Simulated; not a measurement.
# NaLiICl: a line through a two-coordinate scan

How does the energy of NaLiICl (P4/mmm, No. 123; 4 atoms in the cell) vary with amplitude of mode 1 (195i cm⁻¹), at amplitude of mode 5 (50 cm⁻¹) = −0.384 Å?

Program: an electronic-structure code. Level of theory: DFT PBEsol, scalar-relativistic, plane waves, PAW. These are calculated values, not measurements.

6 further runs of the same task are left out: 6 set aside as unsound or not needed.

### 1 The structure to begin with

The structure is tetragonal, space group P4/mmm (No. 123). Conventional cell: a = 4.030 Å, b = 4.030 Å, c = 6.075 Å, α = 90.00°, β = 90.00°, γ = 90.00°. Around Na (site symmetry 4/mmm) lie 4 Cl at 2.85 Å and 2 I at 3.04 Å. Li (site symmetry 4/mmm) has 4 I at 2.85 Å and 2 Cl at 3.04 Å as nearest neighbours. Around I (site symmetry 4/mmm) lie 4 Li at 2.85 Å and 2 Na at 3.04 Å. Around Cl (site symmetry 4/mmm) lie 4 Na at 2.85 Å and 2 Li at 3.04 Å.

As a file:

```cif
data_structure
_symmetry_space_group_name_H-M 'P 1'
_symmetry_Int_Tables_number 1
_cell_length_a 4.0305
_cell_length_b 4.0305
_cell_length_c 6.0751
_cell_angle_alpha 90.000
_cell_angle_beta 90.000
_cell_angle_gamma 90.000
_cell_volume 98.69
loop_
_atom_site_label
_atom_site_type_symbol
_atom_site_fract_x
_atom_site_fract_y
_atom_site_fract_z
_atom_site_occupancy
Na1 Na 0.50000 0.50000 0.50000 1
Li1 Li 0.00000 0.00000 0.00000 1
I1 I 0.50000 0.50000 0.00000 1
Cl1 Cl 0.00000 0.00000 0.50000 1
```

It goes back to an entry of the Materials Project, which need not be the stable form.

It is the result of an earlier relaxation at this level (volume 24.67 Å³/atom; gap on the mesh: 4.19 eV).

### 2 What is varied

The energy is mapped over two normal modes frozen in (zone-centre modes of the cell shown).

- amplitude of mode 1 (195i cm⁻¹), largest displacement: 11 values from −0.70 to 0.70 Å
- amplitude of mode 5 (50 cm⁻¹), largest displacement: 11 values from −0.480 to 0.480 Å

Nothing else is relaxed (the cell and all other modes fixed). Energies count from the relaxed high-symmetry cell. Points are written as (first, second).

The modes come from a phonon run on the reference cell, made beforehand.

The patterns, per unit of each coordinate (Å):

```csv
atom,x1,y1,z1,x2,y2,z2
Na1,0.000,0.000,0.016,1.000,0.000,0.000
Li2,0.000,0.000,1.000,-0.209,0.000,0.000
I3,0.000,0.000,-0.006,-0.361,0.000,0.000
Cl4,0.000,0.000,-0.185,0.685,0.000,0.000
```

### 3 The run at (−0.70 Å, −0.384 Å)

input.yaml reads:

```yaml
crystal:
  lattice:
    - [4.0304575563, 0.0, 0.0]
    - [0.0, 4.0304575563, 0.0]
    - [0.0, 0.0, 6.0750998559]
  atoms:
    - { symbol: Na, position: [0.4047254574, 0.5, 0.4981435917] }
    - { symbol: Li, position: [0.0198914312, 0.0, -0.1152244435] }
    - { symbol: I, position: [0.5343977292, 0.5, 0.0006894651] }
    - { symbol: Cl, position: [-0.0652449188, 0.0, 0.5212930843] }
basis:
  ecutwfc: 520.0
kpoints:
  mp_grid: { grid: [6, 6, 4] }
hamiltonian:
  xc: pbesol
scf:
  occupations: { method: gaussian, width: 0.05 }
output:
  forces: true
  stress: true
  eigenvalues: true
```

Launch:

```bash
> dft run input.yaml --threads 1 --pin off --max-ram 2048MiB --backend cpu --events-out ev --progress --plain --runs-dir out
```

What it wrote, cut to the lines that bear on the results:

```text
Warning: RAYON_NUM_THREADS=1 ignored (pool sized by the plan → 1); use --threads N
[...]
Pseudopotentials: kind: paw
Pseudopotential: Na, paw, valence charge 9, recommended cutoff 420 eV (normal), Na.paw
Pseudopotential: Li, paw, valence charge 3, recommended cutoff 420 eV (normal), Li.paw
Pseudopotential: I, paw, valence charge 17, recommended cutoff 420 eV (normal), I.paw
Pseudopotential: Cl, paw, valence charge 7, recommended cutoff 420 eV (normal), Cl.paw
Functional definition: PBEsol
[...]
Crystal: 4 atoms, lattice volume = 98.687 Å³
Basis set: ecut = 520 eV, 2695 PW (Γ), exchange–correlation on 60×60×96 points (8 copies of the dense FFT grid, shifted against one another)
Bands: 22, of which v1, the nominal top of the filled ones, is band 18 counted from 1 (17 counted from 0)
Symmetry: 2 space group operations
Space group: Pm (ITA 6), of the structure as read, at distance tolerance 4.6e-5 Å
k-points: 56 of 144 (time reversal used)
[...]
SCF iter   1: F=—  HF=-10177.866990 eV  |F-HF|=—  |Δ(HF+E_count)|=         —  Δρ=2.83e-3  dr2=7.94e-3  ethr=1.77e-3  ⟨swp⟩=6.9  Hψ=6254  notcnv=0
[...]
SCF iter   7: F=-10177.862546 eV  HF=-10177.862546 eV  |F-HF|=6.31e-10  |Δ(HF+E_count)|=   9.51e-8  Δρ=2.18e-6  dr2=5.11e-9  ethr=2.78e-10  ⟨swp⟩=7.0  Hψ=5531  notcnv=0
[...]
SCF converged after 7 iterations
Free energy (F): -10177.862546 eV
[...]
E sigma→0 (E₀):  -10177.862546 eV
Fermi energy:    5.236064 eV
[...]
--- Forces (eV/Å), atoms counted from 1 ---
  atom   1  Na     0.12147652     0.00000000    -0.09531129
  atom   2  Li    -0.01777833     0.00000000     0.33282129
  atom   3  I     -0.15605897     0.00000000    -0.02364549
  atom   4  Cl     0.05234698     0.00000000    -0.21394009
[...]
--- Stress (GPa, compression-positive) ---
       -0.246318       0.000000      -0.671014
        0.000000       0.192009       0.000000
       -0.671015       0.000000       2.294800
  P = ⅓ Tr σ = 0.7468 GPa (7.468 kbar)
--- Band table (eV; the first three rows and the last of 56) ---
  k-point 0: bands = ["-46.8060", "-40.9351", "-40.0886", "-40.0874", "-40.0865", "-40.0809", "-40.0798", "-18.9096", "-18.8822", "-18.8810", "-10.5656", "-8.1607", "0.1802", "1.4453", "1.4693", "2.5518", "2.9744", "3.0347", "7.1167", "8.4095", "9.3262", "11.5278"]
[...]
```

Wall time 18 s (1 thread of Intel Xeon Platinum 8375C at 2.90GHz (Ice Lake), shared host); peak memory 0.48 GiB.

On the map this point reads −46 meV.

### 4 Grid point (−0.56 Å, −0.384 Å)

input.yaml reads:

```yaml
crystal:
  lattice:
    - [4.0304575563, 0.0, 0.0]
    - [0.0, 4.0304575563, 0.0]
    - [0.0, 0.0, 6.0750998559]
  atoms:
    - { symbol: Na, position: [0.4047254574, 0.5, 0.4985148733] }
    - { symbol: Li, position: [0.0198914312, 0.0, -0.0921795548] }
    - { symbol: I, position: [0.5343977292, 0.5, 0.0005515721] }
    - { symbol: Cl, position: [-0.0652449188, 0.0, 0.5170344674] }
basis:
  ecutwfc: 520.0
kpoints:
  mp_grid: { grid: [6, 6, 4] }
hamiltonian:
  xc: pbesol
scf:
  occupations: { method: gaussian, width: 0.05 }
output:
  forces: true
  stress: true
  eigenvalues: true
```

Launch:

```bash
> dft run input.yaml --threads 1 --pin off --max-ram 2048MiB --backend cpu --events-out ev --progress --plain --runs-dir out
```

What it wrote, cut to the lines that bear on the results:

```text
Warning: RAYON_NUM_THREADS=1 ignored (pool sized by the plan → 1); use --threads N
[...]
[... 6 set-up lines as earlier in the session ...]
[...]
Crystal: 4 atoms, lattice volume = 98.687 Å³
Basis set: ecut = 520 eV, 2695 PW (Γ), exchange–correlation on 60×60×96 points (8 copies of the dense FFT grid, shifted against one another)
Bands: 22, of which v1, the nominal top of the filled ones, is band 18 counted from 1 (17 counted from 0)
[... 2 set-up lines as earlier in the session ...]
k-points: 56 of 144 (time reversal used)
[...]
SCF iter   1: F=—  HF=-10177.882214 eV  |F-HF|=—  |Δ(HF+E_count)|=         —  Δρ=2.84e-3  dr2=8.17e-3  ethr=1.77e-3  ⟨swp⟩=6.9  Hψ=6231  notcnv=0
[...]
SCF iter   7: F=-10177.877469 eV  HF=-10177.877469 eV  |F-HF|=6.88e-10  |Δ(HF+E_count)|=   1.11e-7  Δρ=2.40e-6  dr2=6.10e-9  ethr=2.78e-10  ⟨swp⟩=6.9  Hψ=5626  notcnv=0
[...]
SCF converged after 7 iterations
Free energy (F): -10177.877469 eV
[...]
E sigma→0 (E₀):  -10177.877469 eV
Fermi energy:    5.206212 eV
[...]
--- Forces (eV/Å), atoms counted from 1 ---
  atom   1  Na     0.11369095     0.00000000    -0.07222312
  atom   2  Li    -0.04106614     0.00000000    -0.06775167
  atom   3  I     -0.16276418     0.00000000     0.01219134
  atom   4  Cl     0.09012231     0.00000000     0.12770793
[...]
--- Stress (GPa, compression-positive) ---
       -0.238685       0.000000      -0.714728
        0.000000       0.192481       0.000000
       -0.714727       0.000000       0.990434
  P = ⅓ Tr σ = 0.3147 GPa (3.147 kbar)
--- Band table (eV; the first three rows and the last of 56) ---
[... band rows left out ...]
[...]
```

Run time: 15 s. Hardware: 1 thread of Intel Xeon Platinum 8375C at 2.90GHz (Ice Lake), shared host; peak memory 0.48 GiB.

Energy on the map's scale: −61 meV.

### 5 Grid point (−0.28 Å, −0.384 Å)

input.yaml reads:

```yaml
crystal:
  lattice:
    - [4.0304575563, 0.0, 0.0]
    - [0.0, 4.0304575563, 0.0]
    - [0.0, 0.0, 6.0750998559]
  atoms:
    - { symbol: Na, position: [0.4047254574, 0.5, 0.4992574367] }
    - { symbol: Li, position: [0.0198914312, 0.0, -0.0460897774] }
    - { symbol: I, position: [0.5343977292, 0.5, 0.000275786] }
    - { symbol: Cl, position: [-0.0652449188, 0.0, 0.5085172337] }
basis:
  ecutwfc: 520.0
kpoints:
  mp_grid: { grid: [6, 6, 4] }
hamiltonian:
  xc: pbesol
scf:
  occupations: { method: gaussian, width: 0.05 }
output:
  forces: true
  stress: true
  eigenvalues: true
  write_density: true
  write_potential: true
  elf: true
  volumetric_format: npy
```

Launch:

```bash
> dft run input.yaml --threads 1 --pin off --max-ram 2048MiB --backend cpu --events-out ev --progress --plain --runs-dir out
```

What it wrote:

```text
Warning: RAYON_NUM_THREADS=1 ignored (pool sized by the plan → 1); use --threads N
Engine: dft, x86_64-unknown-linux-gnu
[... 6 set-up lines as earlier in the session ...]
  exchange = pbesol_x
  correlation = pbesol_c
Crystal: 4 atoms, lattice volume = 98.687 Å³
Basis set: ecut = 520 eV, 2695 PW (Γ), exchange–correlation on 60×60×96 points (8 copies of the dense FFT grid, shifted against one another)
Bands: 22, of which v1, the nominal top of the filled ones, is band 18 counted from 1 (17 counted from 0)
[... 2 set-up lines as earlier in the session ...]
k-points: 56 of 144 (time reversal used)
Non-local potential: Na, projectors of the file, l = 0: 3, l = 1: 2, l = 2: 1
Non-local potential: Li, projectors of the file, l = 0: 3, l = 1: 2, l = 2: 1
Non-local potential: I, projectors of the file, l = 0: 2, l = 1: 2, l = 2: 2, l = 3: 2
Non-local potential: Cl, projectors of the file, l = 0: 2, l = 1: 2, l = 2: 2
PAW form: soft (Blöchl's): semilocal exchange-correlation on the pseudo side does not see the compensation charge
PAW frozen core: Na, regenerated for the run's functional, and the local potential with it (the file was generated under x = pbe(κ = 0.804, μ = 0.2195149727645171), c = pbe(β = 0.06672455060314922))
PAW frozen core: I, regenerated for the run's functional, and the local potential with it (the file was generated under x = pbe(κ = 0.804, μ = 0.2195149727645171), c = pbe(β = 0.06672455060314922))
PAW frozen core: Cl, regenerated for the run's functional, and the local potential with it (the file was generated under x = pbe(κ = 0.804, μ = 0.2195149727645171), c = pbe(β = 0.06672455060314922))
PAW one-centre angular grid: Na, 110 points (default); XC on 64 Gauss nodes
PAW one-centre angular grid: Li, 110 points (default); XC on 64 Gauss nodes
PAW one-centre angular grid: I, 590 points (default); XC on 64 Gauss nodes
PAW one-centre angular grid: Cl, 110 points (default); XC on 64 Gauss nodes
Initial density: superposition of atomic densities (neutral atoms: chi_scale 0, normalization atom), corrected by the library's trained network
Initial wavefunctions: pseudopotential atomic-orbital guess
Functional: x = pbesol(κ = 0.804, μ = 0.12345679012345678), c = pbesol(β = 0.046)
SCF iter   1: F=—  HF=-10177.818719 eV  |F-HF|=—  |Δ(HF+E_count)|=         —  Δρ=2.97e-3  dr2=9.55e-3  ethr=1.77e-3  ⟨swp⟩=6.9  Hψ=6283  notcnv=0
preconditioner: auto → Resta (q_TF=auto, 2.306 Å⁻¹)  ε∞=3.0  [insulator: Δε(μ)=4.066 eV  Ē_g=10.646 eV  σ=0.050 eV  W_gap=1.00  n_scr=20 (ndim 8)  ℏωp=15.0 eV  f_vac=0.016  D(μ)=0.00/eV (n_scr^D=0)  ε∞_Penn≈3.0]
SCF iter   2: F=—  HF=-10177.814332 eV  |F-HF|=—  |Δ(HF+E_count)|=   4.39e-3  Δρ=1.34e-3  dr2=2.20e-3  ethr=2.65e-5  ⟨swp⟩=2.1  Hψ=2405  notcnv=0
SCF iter   3: F=—  HF=-10177.813964 eV  |F-HF|=—  |Δ(HF+E_count)|=   3.68e-4  Δρ=3.40e-4  dr2=8.97e-5  ethr=6.11e-6  ⟨swp⟩=2.0  Hψ=2182  notcnv=0
SCF iter   4: F=—  HF=-10177.813905 eV  |F-HF|=—  |Δ(HF+E_count)|=   5.82e-5  Δρ=1.37e-4  dr2=1.89e-5  ethr=2.49e-7  ⟨swp⟩=2.0  Hψ=2128  notcnv=0
SCF iter   5: F=—  HF=-10177.813920 eV  |F-HF|=—  |Δ(HF+E_count)|=   1.48e-5  Δρ=4.42e-5  dr2=2.57e-6  ethr=5.25e-8  ⟨swp⟩=2.0  Hψ=1477  notcnv=0
SCF iter   6: F=-10177.813922 eV  HF=-10177.813922 eV  |F-HF|=5.24e-8  |Δ(HF+E_count)|=   1.93e-6  Δρ=7.99e-6  dr2=9.20e-8  ethr=2.78e-10  ⟨swp⟩=9.1  Hψ=9514  notcnv=0
SCF 1 converged in 6 iterations: F = -10177.813922 eV  dr2 = 9.20e-8
SCF converged after 6 iterations
Free energy (F): -10177.813922 eV
Harris-Foulkes:  -10177.813922 eV  (|F-HF|=5.24e-8)
Internal energy: -10177.813922 eV  (E = F + TS)
E sigma→0 (E₀):  -10177.813922 eV
Fermi energy:    5.149538 eV
--- Per-component energies (eV) ---
  E_band       = -708.359254
  E_kinetic    = 493.369870
  E_local      = -3715.581267  (includes V_loc(G=0)·N_el)
  E_nonlocal   = 23.533680
  E_hartree    = 1635.558888
  E_xc         = -282.724425
  E_vxc        = -314.015776  (∫ρ·V_xc dr)
  E_paw        = -5652.422449  (= ΣΔE_a)
  E_vpaw       = -466.795822  (= ΣTr[D̂ρ^β])
  E_aug_tail   = -0.000137  (compensation charges beyond the density's cutoff)
  E_ewald      = -2680.093350
  E_core_change = 0.545268  (= ΣΔE_core)
  E_smearing   = -0.000000  (= −TS)
  E_closure    = 0.000000  (closes the sum)
  Σ components = -10177.813922   (vs F -10177.813922, Δ=0.00e0)
--- Forces (eV/Å), atoms counted from 1 ---
  atom   1  Na     0.10335806     0.00000000    -0.03306207
  atom   2  Li    -0.01974846     0.00000000    -0.20719472
  atom   3  I     -0.17442241     0.00000000     0.03107420
  atom   4  Cl     0.09079287     0.00000000     0.20926979
  max |Σ_I F_I| component: 8.72e-5 eV/Å
--- Stress (GPa, compression-positive) ---
       -0.151672       0.000000      -0.447960
        0.000000       0.242417       0.000000
       -0.447961       0.000000       0.003845
  P = ⅓ Tr σ = 0.0315 GPa (0.315 kbar)
--- Band table (eV; the first three rows and the last of 56) ---
  k-point 0: bands = ["-46.6221", "-41.3470", "-40.2662", "-40.2617", "-40.2476", "-40.2457", "-40.2440", "-18.7352", "-18.6931", "-18.6930", "-10.2005", "-8.3418", "0.3336", "1.7432", "1.7860", "2.6961", "2.7576", "2.7971", "7.1788", "8.4754", "9.2384", "11.6645"]
  k-point 1: bands = ["-46.6221", "-41.3470", "-40.2662", "-40.2617", "-40.2476", "-40.2457", "-40.2440", "-18.7355", "-18.6931", "-18.6929", "-10.1897", "-8.3590", "0.5855", "1.8047", "1.8154", "2.2293", "2.6728", "2.7065", "7.8924", "8.7056", "9.3576", "11.2726"]
  k-point 2: bands = ["-46.6221", "-41.3470", "-40.2662", "-40.2617", "-40.2477", "-40.2457", "-40.2440", "-18.7358", "-18.6930", "-18.6929", "-10.1787", "-8.3763", "1.1993", "1.3559", "1.8802", "1.9094", "2.6023", "2.6163", "8.6250", "9.2954", "9.5645", "10.7305"]
  k-point 55: bands = ["-46.6217", "-41.3471", "-40.2658", "-40.2597", "-40.2478", "-40.2454", "-40.2443", "-18.7339", "-18.7025", "-18.7018", "-9.9869", "-7.7815", "0.5613", "0.6012", "0.9603", "1.0187", "1.6523", "2.1823", "8.3100", "9.8468", "10.3491", "10.5350"]
```

Wall time 24 s (1 thread of Intel Xeon Platinum 8375C at 2.90GHz (Ice Lake), shared host); peak memory 0.47 GiB.

Density in a lattice plane of the grid's cell (edges 4.03 and 6.08 Å, at 0.000 of the third edge), which holds Li and Cl.

Values in e/Å³, 12 rows by 8 columns:
```
5.77 1.42 0.05 0.05 0.06 0.05 0.05 0.38
0.09 0.05 0.03 0.03 0.03 0.03 0.04 0.05
0.12 0.07 0.03 0.02 0.02 0.03 0.06 0.11
0.60 0.26 0.07 0.02 0.02 0.07 0.26 0.59
1.77 0.82 0.16 0.03 0.04 0.17 0.86 1.74
0.97 1.16 0.21 0.05 0.05 0.22 1.25 0.86
1.65 0.67 0.14 0.03 0.03 0.14 0.70 1.64
0.40 0.18 0.05 0.02 0.02 0.05 0.18 0.39
0.07 0.04 0.02 0.02 0.02 0.02 0.04 0.07
0.02 0.02 0.02 0.03 0.03 0.03 0.03 0.02
0.07 0.04 0.03 0.04 0.05 0.05 0.04 0.03
4.74 1.12 0.05 0.06 0.07 0.07 0.05 0.30
```
Columns run along the first of these edges and rows up along the second, over one cell in 8 and 12 even steps from the bottom left corner. Atoms in the plane (fractional): Li at (0.02, 0.95), Cl at (0.93, 0.51).

ELF in the same plane.

Ten even steps from '0' (0.00) to '9' (0.99):
```
9980000000000039
9950000000000017
2200000000000001
0000000000000000
5431000000001345
7764200000135677
8876410001367888
8887620003678888
6888630014788864
5788740014788842
7888630004788876
8887520002578888
8876310001357888
7653100000024567
3310000000000123
0000000000000000
0000000000000000
0000000000000000
5410000000000002
9960000100100028
```
Columns run along the first of these edges and rows up along the second, over one cell in 16 and 20 even steps from the bottom left corner. Atoms in the plane (fractional): Li at (0.02, 0.95), Cl at (0.93, 0.51).

Both are smooth fields of the valence electrons: close to the nuclei they are not physical.

Maxima of ELF outside the ion cores: 0.88 in the shell around Cl, 0.7 Å from Cl; 0.81 on the I–Na line, 1.4 Å from I; 0.80 on the I–Li line, 1.4 Å from I.

On the map this point reads 2.1 meV.

[end of part 1 of 2]
